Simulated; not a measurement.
# Mo3Os: one candidate structure

Aim: relax Mo3Os from this start, structure reported for this formula (Pm-3n, No. 223), and see where it ends.

Method: DFT PBE, scalar-relativistic, plane waves, PAW.

**1. The system as given**

Symmetry: Pm-3n, No. 223, cubic system. The conventional cell has a = 4.968 Å, b = 4.968 Å, c = 4.968 Å, α = 90.00°, β = 90.00°, γ = 90.00°. Around Mo (site symmetry -4m2) lie 2 Mo at 2.48 Å and 4 Os at 2.78 Å. Os (site symmetry m-3) has 12 Mo at 2.78 Å as nearest neighbours.

Coordinates:

```
Mo Os
1.0
     4.96800    0.00000    0.00000
     0.00000    4.96800    0.00000
     0.00000    0.00000    4.96800
Mo Os
6 2
Direct
  0.25000 0.00000 0.50000
  0.50000 0.75000 0.00000
  0.75000 0.00000 0.50000
  0.50000 0.25000 0.00000
  0.00000 0.50000 0.75000
  0.00000 0.50000 0.25000
  0.00000 0.00000 0.00000
  0.50000 0.50000 0.50000
```

**2. Quick check of gap, pressure and forces**

The input, input.yaml:

```yaml
crystal:
  lattice:
    - [4.968, 0.0, 0.0]
    - [0.0, 4.968, 0.0]
    - [0.0, 0.0, 4.968]
  atoms:
    - { symbol: Mo, position: [0.25, 0.0, 0.5] }
    - { symbol: Mo, position: [0.5, 0.75, 0.0] }
    - { symbol: Mo, position: [0.75, 0.0, 0.5] }
    - { symbol: Mo, position: [0.5, 0.25, 0.0] }
    - { symbol: Mo, position: [0.0, 0.5, 0.75] }
    - { symbol: Mo, position: [0.0, 0.5, 0.25] }
    - { symbol: Os, position: [0.0, 0.0, 0.0] }
    - { symbol: Os, position: [0.5, 0.5, 0.5] }
basis:
  ecutwfc: 420
kpoints:
  mp_grid: { grid: [4, 4, 4] }
hamiltonian:
  xc: pbe
scf:
  occupations: { method: gaussian, width: 0.1 }
  lower_state_search: "off"
output:
  forces: true
  stress: true
  eigenvalues: true
```

The run is started by

```
$ dft run input.yaml --threads 1 --pin off --max-ram 2560MiB --backend cpu --events-out ev --progress --plain --runs-dir out
```

Standard output, cut to the lines that bear on the results:

```text
Warning: RAYON_NUM_THREADS=1 ignored (pool sized by the plan → 1); use --threads N
[...]
Pseudopotentials: kind: paw
Pseudopotential: Mo, paw, valence charge 14, recommended cutoff 420 eV (normal), Mo.paw
Pseudopotential: Os, paw, valence charge 16, recommended cutoff 420 eV (normal), Os.paw
Functional definition: PBE
[...]
Crystal: 8 atoms, lattice volume = 122.615 Å³
Basis set: ecut = 420 eV, 2373 PW (Γ), exchange–correlation on 72×72×72 points (8 copies of the dense FFT grid, shifted against one another)
Bands: 70, of which v1, the nominal top of the filled ones, is band 58 counted from 1 (57 counted from 0)
Symmetry: 48 space group operations
Space group: Pm-3n (ITA 223), of the structure as read, at distance tolerance 5.0e-5 Å
k-points: 10 of 64
[...]
SCF iter   1: F=—  HF=-52504.896500 eV  |F-HF|=—  |Δ(HF+E_count)|=         —  Δρ=4.84e-3  dr2=3.63e-2  ethr=1.77e-3  ⟨swp⟩=5.0  Hψ=2221  notcnv=0
[...]
SCF iter   6: F=-52504.894758 eV  HF=-52504.894758 eV  |F-HF|=2.25e-9  |Δ(HF+E_count)|=   1.77e-8  Δρ=1.86e-6  dr2=4.62e-9  ethr=8.39e-11  ⟨swp⟩=5.1  Hψ=2420  notcnv=0
[...]
SCF converged after 6 iterations
Free energy (F): -52504.894758 eV
[...]
E sigma→0 (E₀):  -52504.875334 eV
Entropy (-TS):   -0.038848 eV (-4.856 meV/atom)
Fermi energy:    22.023145 eV
[...]
--- Forces (eV/Å), atoms counted from 1 ---
  atom   1  Mo    -0.00000000    -0.00000000     0.00000000
  atom   2  Mo     0.00000000    -0.00000000     0.00000000
  atom   3  Mo    -0.00000000     0.00000000     0.00000000
  atom   4  Mo    -0.00000000     0.00000000     0.00000000
  atom   5  Mo     0.00000000     0.00000000     0.00000000
  atom   6  Mo     0.00000000     0.00000000     0.00000000
  atom   7  Os     0.00000000    -0.00000000    -0.00000000
  atom   8  Os     0.00000000    -0.00000000     0.00000000
[...]
--- Stress (GPa, compression-positive) ---
        4.710588       0.000000       0.000000
        0.000000       4.710588       0.000000
        0.000000       0.000000       4.710588
  P = ⅓ Tr σ = 4.7106 GPa (47.106 kbar)
--- Band table (eV; the first three rows and the last of 10) ---
[...]
```

Run time: 5.2 s. Hardware: 1 thread of Intel Xeon Platinum 8375C at 2.90GHz (Ice Lake), shared host; peak memory 0.46 GiB.

Read-out: pressure 4.7 GPa, largest force 0.00 eV/Å, gap on this mesh none (metal). With stress or forces this large, a rough relaxation on a coarse mesh goes ahead of the careful one.

**3. A loose first relaxation**

Changes to input.yaml since step 2:

```diff
@@ -27 +27,6 @@
   eigenvalues: true
+relax:
+  adjacent_minimum: "off"
+  f_tol: 0.04
+  max_steps: 70
+  cell: { stress_tol: 0.4 }
```

The run is started by

```
$ dft run input.yaml --threads 1 --pin off --max-ram 2560MiB --backend cpu --events-out ev --progress --plain --runs-dir out
```

Standard output:

```text
Warning: RAYON_NUM_THREADS=1 ignored (pool sized by the plan → 1); use --threads N
Engine: dft, x86_64-unknown-linux-gnu
Pseudopotentials: kind: paw
Pseudopotential: Mo, paw, valence charge 14, recommended cutoff 420 eV (normal), Mo.paw
Pseudopotential: Os, paw, valence charge 16, recommended cutoff 420 eV (normal), Os.paw
Functional definition: PBE
  parameter kappa = 0.804
  parameter beta = 0.06672455060314922
  exchange = pbe_x(kappa = kappa, mu = beta*pi^2/3)
  correlation = pbe_c(beta = beta)
Crystal: 8 atoms, lattice volume = 122.615 Å³
Basis set: ecut = 420 eV, 2373 PW (Γ), exchange–correlation on 72×72×72 points (8 copies of the dense FFT grid, shifted against one another)
Bands: 70, of which v1, the nominal top of the filled ones, is band 58 counted from 1 (57 counted from 0)
Symmetry: 48 space group operations
Space group: Pm-3n (ITA 223), of the structure as read, at distance tolerance 5.0e-5 Å
k-points: 10 of 64
Non-local potential: Mo, projectors of the file, l = 0: 3, l = 1: 2, l = 2: 2, l = 3: 1
Non-local potential: Os, projectors of the file, l = 0: 3, l = 1: 2, l = 2: 2, l = 3: 1
PAW form: soft (Blöchl's): semilocal exchange-correlation on the pseudo side does not see the compensation charge
PAW one-centre angular grid: Mo, 590 points (default); XC on 64 Gauss nodes
PAW one-centre angular grid: Os, 590 points (default); XC on 64 Gauss nodes
Initial density: superposition of atomic densities (neutral atoms: chi_scale 0, normalization atom), corrected by the library's trained network
Initial wavefunctions: pseudopotential atomic-orbital guess
Functional: x = pbe(κ = 0.804, μ = 0.2195149727645171), c = pbe(β = 0.06672455060314922)
SCF iter   1: F=—  HF=-52504.896500 eV  |F-HF|=—  |Δ(HF+E_count)|=         —  Δρ=4.84e-3  dr2=3.63e-2  ethr=1.77e-3  ⟨swp⟩=5.0  Hψ=2221  notcnv=0
preconditioner: auto → Kerker (q_TF=auto, 2.703 Å⁻¹)  [metal: Δε(μ)=0.048 eV  Ē_g=4.650 eV  σ=0.100 eV  W_gap=0.27  n_scr=32 (ndim 8)  ℏωp=24.2 eV  f_vac=0.000  D(μ)=8.00/eV (n_scr^D=80)]
SCF iter   2: F=—  HF=-52504.895526 eV  |F-HF|=—  |Δ(HF+E_count)|=   9.74e-4  Δρ=2.51e-3  dr2=9.17e-3  ethr=3.13e-5  ⟨swp⟩=1.7  Hψ=856  notcnv=0
SCF iter   3: F=—  HF=-52504.894799 eV  |F-HF|=—  |Δ(HF+E_count)|=   7.27e-4  Δρ=3.53e-4  dr2=8.25e-5  ethr=7.90e-6  ⟨swp⟩=2.0  Hψ=813  notcnv=0
SCF iter   4: F=—  HF=-52504.894758 eV  |F-HF|=—  |Δ(HF+E_count)|=   4.12e-5  Δρ=4.51e-5  dr2=1.95e-6  ethr=7.11e-8  ⟨swp⟩=2.0  Hψ=1080  notcnv=0
iter 5 did not close the SCF: its close was put off for the readings that it lacked (scf_convergence_deferred on its scf_iter line)
SCF iter   5: F=-52504.894758 eV  HF=-52504.894758 eV  |F-HF|=4.67e-8  |Δ(HF+E_count)|=   1.21e-8  Δρ=1.03e-5  dr2=9.74e-8  ethr=1.68e-9  ⟨swp⟩=2.0  Hψ=903  notcnv=0
SCF iter   6: F=-52504.894758 eV  HF=-52504.894758 eV  |F-HF|=2.25e-9  |Δ(HF+E_count)|=   1.77e-8  Δρ=1.86e-6  dr2=4.62e-9  ethr=8.39e-11  ⟨swp⟩=5.1  Hψ=2420  notcnv=0
SCF 1 converged in 6 iterations: F = -52504.894758 eV  dr2 = 4.62e-9
relax step   1: F+E_penalty+E_count = -52504.89475760 eV  Δ(F+E_penalty+E_count) = +0.000e0 eV  max|allowed force component| = 1.724e-17 eV/Å  Δτ_max = 0.0000 Å  P = +4.711 GPa  Ω = 122.615 Å³  (6 SCF iters, dr2 threshold 1.00e-7 eV, accepted)
Crystal: 8 atoms, lattice volume = 128.933 Å³
Basis set: ecut = 420 eV, 2517 PW (Γ), exchange–correlation on 72×72×72 points (8 copies of the dense FFT grid, shifted against one another)
Initial density: handed on by an earlier stage of this run
Initial wavefunctions: those handed on with the density
iter 1 solved again at ethr=1.30e-5 eV; its pass at ethr=3.10e-3 eV (dr2=1.50e-2 eV) is discarded
SCF iter   1: F=—  HF=-52504.795819 eV  |F-HF|=—  |Δ(HF+E_count)|=         —  Δρ=3.25e-3  dr2=1.50e-2  ethr=1.30e-5  ⟨swp⟩=2.0  Hψ=3365  notcnv=0
preconditioner: auto → Kerker (q_TF=auto, 2.681 Å⁻¹)  [metal: Δε(μ)=0.004 eV  Ē_g=4.379 eV  σ=0.100 eV  W_gap=0.02  n_scr=32 (ndim 8)  ℏωp=23.6 eV  f_vac=0.000  D(μ)=9.86/eV (n_scr^D=92)]
SCF iter   2: F=—  HF=-52504.795921 eV  |F-HF|=—  |Δ(HF+E_count)|=   1.02e-4  Δρ=1.89e-3  dr2=4.21e-3  ethr=1.29e-5  ⟨swp⟩=1.0  Hψ=700  notcnv=0
SCF iter   3: F=—  HF=-52504.796036 eV  |F-HF|=—  |Δ(HF+E_count)|=   1.14e-4  Δρ=2.61e-4  dr2=9.55e-5  ethr=3.63e-6  ⟨swp⟩=1.1  Hψ=702  notcnv=0
SCF iter   4: F=—  HF=-52504.795999 eV  |F-HF|=—  |Δ(HF+E_count)|=   3.69e-5  Δρ=5.69e-5  dr2=6.17e-6  ethr=8.23e-8  ⟨swp⟩=1.5  Hψ=709  notcnv=0
iter 5 did not close the SCF: its close was put off for the readings that it lacked (scf_convergence_deferred on its scf_iter line)
SCF iter   5: F=-52504.795998 eV  HF=-52504.795998 eV  |F-HF|=1.17e-7  |Δ(HF+E_count)|=   8.06e-7  Δρ=1.04e-5  dr2=1.80e-7  ethr=5.32e-9  ⟨swp⟩=2.0  Hψ=960  notcnv=0
SCF iter   6: F=-52504.795998 eV  HF=-52504.795998 eV  |F-HF|=2.75e-9  |Δ(HF+E_count)|=   3.95e-8  Δρ=2.77e-6  dr2=6.85e-9  ethr=1.55e-10  ⟨swp⟩=1.4  Hψ=2096  notcnv=0
SCF 2 converged in 6 iterations: F = -52504.795998 eV  dr2 = 6.85e-9
relax step   2: F+E_penalty+E_count = -52504.79599780 eV  Δ(F+E_penalty+E_count) = +9.876e-2 eV  max|allowed force component| = 1.449e-17 eV/Å  Δτ_max = 0.0000 Å  P = -8.983 GPa  Ω = 128.933 Å³  energy of the carried Pulay correction = -2.192e-3 eV  (6 SCF iters, dr2 threshold 8.00e-7 eV, rejected (line search))
Crystal: 8 atoms, lattice volume = 124.718 Å³
Basis set: ecut = 420 eV, 2469 PW (Γ), exchange–correlation on 72×72×72 points (8 copies of the dense FFT grid, shifted against one another)
iter 1 solved again at ethr=5.12e-6 eV; its pass at ethr=3.10e-3 eV (dr2=5.93e-3 eV) is discarded
SCF iter   1: F=—  HF=-52504.922615 eV  |F-HF|=—  |Δ(HF+E_count)|=         —  Δρ=2.14e-3  dr2=5.93e-3  ethr=5.12e-6  ⟨swp⟩=1.6  Hψ=3128  notcnv=0
preconditioner: auto → Kerker (q_TF=auto, 2.696 Å⁻¹)  [metal: Δε(μ)=0.053 eV  Ē_g=4.566 eV  σ=0.100 eV  W_gap=0.29  n_scr=32 (ndim 8)  ℏωp=24.0 eV  f_vac=0.000  D(μ)=8.55/eV (n_scr^D=80)]
SCF iter   2: F=—  HF=-52504.922648 eV  |F-HF|=—  |Δ(HF+E_count)|=   3.39e-5  Δρ=1.26e-3  dr2=1.80e-3  ethr=5.12e-6  ⟨swp⟩=1.0  Hψ=700  notcnv=0
SCF iter   3: F=—  HF=-52504.922686 eV  |F-HF|=—  |Δ(HF+E_count)|=   3.73e-5  Δρ=1.46e-4  dr2=1.92e-5  ethr=1.55e-6  ⟨swp⟩=1.6  Hψ=740  notcnv=0
SCF iter   4: F=—  HF=-52504.922657 eV  |F-HF|=—  |Δ(HF+E_count)|=   2.88e-5  Δρ=2.51e-5  dr2=5.71e-7  ethr=1.65e-8  ⟨swp⟩=2.2  Hψ=1080  notcnv=0
SCF iter   5: F=—  HF=-52504.922656 eV  |F-HF|=—  |Δ(HF+E_count)|=   1.11e-6  Δρ=5.01e-6  dr2=3.27e-8  ethr=4.93e-10  ⟨swp⟩=2.1  Hψ=1146  notcnv=0
SCF iter   6: F=-52504.922656 eV  HF=-52504.922656 eV  |F-HF|=1.08e-9  |Δ(HF+E_count)|=   7.22e-9  Δρ=1.45e-6  dr2=2.52e-9  ethr=4.41e-12  ⟨swp⟩=5.0  Hψ=2538  notcnv=0
SCF 3 converged in 6 iterations: F = -52504.922656 eV  dr2 = 2.52e-9
relax step   3: F+E_penalty+E_count = -52504.92265587 eV  Δ(F+E_penalty+E_count) = -2.790e-2 eV  max|allowed force component| = 1.921e-17 eV/Å  Δτ_max = 0.0000 Å  P = -0.269 GPa  Ω = 124.718 Å³  energy of the carried Pulay correction = -7.419e-4 eV  (6 SCF iters, accepted)
Initial wavefunctions: pseudopotential atomic-orbital guess (no wavefunctions were taken with the density)
iter 1 solved again at ethr=4.21e-8 eV; its pass at ethr=3.10e-3 eV (dr2=4.88e-5 eV) is discarded
SCF iter   1: F=—  HF=-52504.923429 eV  |F-HF|=—  |Δ(HF+E_count)|=         —  Δρ=1.11e-4  dr2=6.40e-7  ethr=4.21e-8  ⟨swp⟩=3.1  Hψ=3894  notcnv=0
preconditioner: auto → Kerker (q_TF=auto, 2.696 Å⁻¹)  [metal: Δε(μ)=0.048 eV  Ē_g=4.562 eV  σ=0.100 eV  W_gap=0.27  n_scr=32 (ndim 8)  ℏωp=24.0 eV  f_vac=0.000  D(μ)=8.57/eV (n_scr^D=80)]
SCF iter   2: F=—  HF=-52504.923395 eV  |F-HF|=—  |Δ(HF+E_count)|=   3.34e-5  Δρ=5.66e-5  dr2=1.69e-7  ethr=5.52e-10  ⟨swp⟩=2.0  Hψ=988  notcnv=0
iter 3 did not close the SCF: its close was put off for the readings that it lacked (scf_convergence_deferred on its scf_iter line)
SCF iter   3: F=-52504.923401 eV  HF=-52504.923401 eV  |F-HF|=1.96e-10  |Δ(HF+E_count)|=   5.72e-6  Δρ=8.06e-7  dr2=2.33e-10  ethr=1.45e-10  ⟨swp⟩=3.0  Hψ=1279  notcnv=0
iter 4 did not close the SCF: its close was put off for the readings that it lacked (scf_convergence_deferred on its scf_iter line)
SCF iter   4: F=-52504.923401 eV  HF=-52504.923401 eV  |F-HF|=0.00e0  |Δ(HF+E_count)|=  1.89e-10  Δρ=2.82e-7  dr2=4.07e-11  ethr=1.00e-12  ⟨swp⟩=1.0  Hψ=700  notcnv=0
iter 5 did not close the SCF: its close was put off for the readings that it lacked (scf_convergence_deferred on its scf_iter line)
SCF iter   5: F=-52504.923401 eV  HF=-52504.923401 eV  |F-HF|=2.18e-11  |Δ(HF+E_count)|=  1.46e-11  Δρ=3.25e-8  dr2=1.28e-12  ethr=1.00e-12  ⟨swp⟩=1.0  Hψ=700  notcnv=0
iter 6 did not close the SCF: its close was put off for the readings that it lacked (scf_convergence_deferred on its scf_iter line)
SCF iter   6: F=-52504.923401 eV  HF=-52504.923401 eV  |F-HF|=2.18e-11  |Δ(HF+E_count)|=  1.46e-11  Δρ=8.13e-9  dr2=6.58e-14  ethr=1.00e-12  ⟨swp⟩=1.0  Hψ=700  notcnv=0
SCF iter   7: F=-52504.923401 eV  HF=-52504.923401 eV  |F-HF|=1.46e-11  |Δ(HF+E_count)|=    0.00e0  Δρ=1.43e-9  dr2=1.29e-15  ethr=1.00e-12  ⟨swp⟩=1.0  Hψ=1440  notcnv=0
SCF 4 converged in 7 iterations: F = -52504.923401 eV  dr2 = 1.29e-15
relax step   4: F+E_penalty+E_count = -52504.92340088 eV  Δ(F+E_penalty+E_count) = -7.450e-4 eV  max|allowed force component| = 1.841e-17 eV/Å  Δτ_max = 0.0000 Å  P = -0.275 GPa  Ω = 124.718 Å³  stress off target by 2.75e-1 GPa  SCF on the basis re-selected at this cell (its energy is not comparable with the rows above)  (7 SCF iters)
basis re-selected at this cell: Δ(F+E_penalty+E_count) = -7.450e-4 eV, ΔP = -0.005 GPa vs the last step (what re-selecting the basis moved, of the pressure what is left beyond the Pulay correction that the steps carried, after the strain that the cell walked since its last selection, with what the two solves' SCF thresholds leave and, on support functions, any second-order correction that the steps lacked; it is no measure of the basis error at this ecutwfc). This SCF's stress stands 2.75e-1 GPa from its target on what of the cell is left free (relax.cell.stress_tol is 4.00e-1 GPa) and its largest allowed force component is 1.84e-17 eV/Å (relax.f_tol is 4.00e-2 eV/Å): within both
SCF converged after 7 iterations
Free energy (F): -52504.923401 eV
Harris-Foulkes:  -52504.923401 eV  (|F-HF|=1.46e-11)
Internal energy: -52504.880539 eV  (E = F + TS)
E sigma→0 (E₀):  -52504.901970 eV
Entropy (-TS):   -0.042862 eV (-5.358 meV/atom)
Fermi energy:    21.584734 eV
--- Per-component energies (eV) ---
  E_band       = -553.779508
  E_kinetic    = 3763.891236
  E_local      = -6576.591270  (includes V_loc(G=0)·N_el)
  E_nonlocal   = 851.679390
  E_hartree    = 2314.708004
  E_xc         = -1633.365029
  E_vxc        = -1940.862028  (∫ρ·V_xc dr)
  E_paw        = -37230.262859  (= ΣΔE_a)
  E_vpaw       = -1281.312933  (= ΣTr[D̂ρ^β])
  E_aug_tail   = 0.000087  (compensation charges beyond the density's cutoff)
  E_ewald      = -13994.940099
  E_smearing   = -0.042862  (= −TS)
  E_closure    = 0.000000  (closes the sum)
  Σ components = -52504.923401   (vs F -52504.923401, Δ=0.00e0)
--- Forces (eV/Å), atoms counted from 1 ---
  atom   1  Mo    -0.00000000     0.00000000     0.00000000
  atom   2  Mo     0.00000000     0.00000000    -0.00000000
  atom   3  Mo     0.00000000    -0.00000000    -0.00000000
  atom   4  Mo    -0.00000000     0.00000000     0.00000000
  atom   5  Mo     0.00000000    -0.00000000    -0.00000000
  atom   6  Mo    -0.00000000     0.00000000     0.00000000
  atom   7  Os    -0.00000000     0.00000000    -0.00000000
  atom   8  Os    -0.00000000    -0.00000000     0.00000000
  max |Σ_I F_I| component: 2.27e-17 eV/Å
--- Stress (GPa, compression-positive) ---
       -0.274615       0.000000      -0.000000
        0.000000      -0.274615       0.000000
       -0.000000       0.000000      -0.274615
  P = ⅓ Tr σ = -0.2746 GPa (-2.746 kbar)
--- Band table (eV; the first three rows and the last of 10) ---
  k-point 0: bands = ["-64.6357", "-64.6356", "-39.7387", "-39.6527", "-39.6527", "-39.3911", "-39.3911", "-39.3911", "-24.0657", "-24.0657", "-24.0657", "-24.0619", "-24.0619", "-24.0619", "-14.6857", "-14.6857", "-14.5159", "-13.9379", "-13.9379", "-13.9379", "-13.5630", "-13.5630", "-13.5630", "-13.5295", "-13.5295", "-13.5295", "-13.4383", "-13.4383", "-13.4383", "-12.6804", "-12.6804", "-12.6804", "13.5293", "16.2906", "16.2906", "16.3577", "17.2158", "17.2158", "17.2158", "17.6119", "17.6119", "17.6119", "17.7783", "18.4977", "18.4977", "18.4977", "18.6558", "18.6558", "18.7396", "19.4176", "19.4176", "19.4941", "19.4941", "19.4941", "20.1126", "20.1126", "20.1126", "22.0342", "22.0342", "22.0342", "22.0608", "22.0608", "22.5870", "22.5870", "22.5870", "23.6575", "23.6575", "24.4974", "24.4974", "24.4974"]
  k-point 1: bands = ["-64.6357", "-64.6356", "-39.7197", "-39.6625", "-39.6221", "-39.4336", "-39.3911", "-39.3911", "-24.0657", "-24.0657", "-24.0628", "-24.0628", "-24.0625", "-24.0600", "-14.6725", "-14.6196", "-14.3422", "-13.9337", "-13.9337", "-13.8762", "-13.6025", "-13.6025", "-13.5937", "-13.5449", "-13.4752", "-13.4752", "-13.4567", "-13.4540", "-13.4540", "-12.9886", "-12.6813", "-12.6813", "14.0460", "15.8144", "16.2487", "16.6928", "17.0869", "17.0869", "17.2851", "17.6705", "17.6708", "17.6708", "17.7003", "18.1617", "18.2746", "18.6833", "18.6833", "18.9715", "19.0728", "19.0728", "19.1842", "19.3483", "19.7797", "19.8789", "20.2851", "20.5838", "20.5838", "21.0196", "21.7974", "21.7974", "21.9650", "22.1669", "22.9506", "22.9506", "23.2720", "23.2744", "23.8708", "24.4868", "24.4868", "24.6703"]
  k-point 2: bands = ["-64.6356", "-64.6356", "-39.6877", "-39.6877", "-39.5326", "-39.5326", "-39.3911", "-39.3911", "-24.0657", "-24.0657", "-24.0637", "-24.0637", "-24.0587", "-24.0587", "-14.6427", "-14.6427", "-13.9301", "-13.9301", "-13.7433", "-13.7433", "-13.6890", "-13.6890", "-13.6135", "-13.6135", "-13.5009", "-13.5009", "-13.4816", "-13.4816", "-13.4368", "-13.4368", "-12.6822", "-12.6822", "15.2291", "15.2291", "16.1013", "16.1013", "16.9732", "16.9732", "17.5883", "17.5883", "17.6131", "17.6131", "17.8688", "17.8688", "18.6819", "18.6819", "18.9321", "18.9321", "19.2190", "19.2190", "19.2400", "19.2400", "20.2235", "20.2235", "20.5140", "20.5140", "21.3525", "21.3525", "21.4160", "21.4160", "21.7005", "21.7005", "22.9219", "22.9219", "23.4165", "23.4165", "23.4589", "23.4589", "24.0290", "24.0290"]
  k-point 9: bands = ["-64.6356", "-64.6356", "-39.5388", "-39.5388", "-39.5388", "-39.5388", "-39.5388", "-39.5388", "-24.0602", "-24.0602", "-24.0602", "-24.0602", "-24.0602", "-24.0602", "-13.8767", "-13.8767", "-13.7799", "-13.7799", "-13.7799", "-13.7799", "-13.7799", "-13.7799", "-13.5329", "-13.5329", "-13.5329", "-13.5329", "-13.5329", "-13.5329", "-13.5054", "-13.5054", "-13.5054", "-13.5054", "16.7507", "16.7507", "16.7507", "16.7507", "16.7507", "16.7507", "16.7621", "16.7621", "17.5767", "17.5767", "17.5767", "17.5767", "18.9597", "18.9597", "18.9597", "18.9597", "18.9597", "18.9597", "20.2177", "20.2177", "20.2177", "20.2177", "20.2177", "20.2177", "22.0738", "22.0738", "22.0738", "22.0738", "22.0738", "22.0738", "23.5543", "23.5543", "23.5543", "23.5543", "23.5543", "23.5543", "23.7097", "23.7097"]
--- Relaxed structure (3 steps of the walk, 2 accepted, 1 SCFs on fresh bases) ---
  F+E_penalty+E_count = -52504.92340088 eV   max|allowed force component| = 1.841e-17 eV/Å   (the final SCF, on the basis selected at the relaxed cell)
  cell:  # Å, volume = 124.7176 Å³
    - [4.996231414540773, 6.419766481290786e-34, 0.0]
    - [3.851859888774472e-34, 4.996231414540773, 0.0]
    - [-6.419766481290786e-35, 0.0, 4.996231414540773]
  atoms:
    - { symbol: Mo, position: [0.25, -1.9938605199132687e-36, 0.5] }
    - { symbol: Mo, position: [0.5, 0.75, -1.4007501120909707e-36] }
    - { symbol: Mo, position: [0.75, -1.1862208156445973e-36, 0.5] }
    - { symbol: Mo, position: [0.5, 0.25, 2.1452929644636486e-37] }
    - { symbol: Mo, position: [-1.918144297638085e-36, 0.5, 0.75] }
    - { symbol: Mo, position: [-3.5334237061754264e-36, 0.5, 0.25] }
    - { symbol: Os, position: [1.1105045933694179e-36, -1.8929055568796904e-36, -2.9024551872155242e-37] }
    - { symbol: Os, position: [0.5, 0.5, 0.5] }
```

Run time: 23 s. Hardware: 1 thread of Intel Xeon Platinum 8375C at 2.90GHz (Ice Lake), shared host; peak memory 0.48 GiB.

The steps of the relaxation:

| step | E - E(step 1) (eV/cell) | largest force component (eV/Å) | pressure (GPa) | volume (Å³) |
| --- | --- | --- | --- | --- |
| 1 | 0.0000 | 0.0000 | 4.71 | 122.62 |
| 2 | 0.0988 | 0.0000 | -8.98 | 128.93 |
| 3 | -0.0279 | 0.0000 | -0.27 | 124.72 |
| 4 | -0.0286 | 0.0000 | -0.27 | 124.72 |

Step 1 is the start. Step 4 repeats the geometry before it on a plane-wave basis chosen anew for that cell, so its energy need not be comparable with the rows above. Step 2 was tried and not accepted.

|  | before | after | change |
| --- | --- | --- | --- |
| a (Å) | 4.968 | 4.996 | +0.6 % |
| b (Å) | 4.968 | 4.996 | +0.6 % |
| c (Å) | 4.968 | 4.996 | +0.6 % |
| volume (Å³/atom) | 15.33 | 15.59 | +1.7 % |
| shortest distance (Å) | 2.484 | 2.498 | +0.6 % |
| space group (0.01 Å) | Pm-3n | Pm-3n | same |

Forces and stress were held to the start's 48 operations: a distortion of lower symmetry was not tested.

(Part 1 of 2 ends here.)
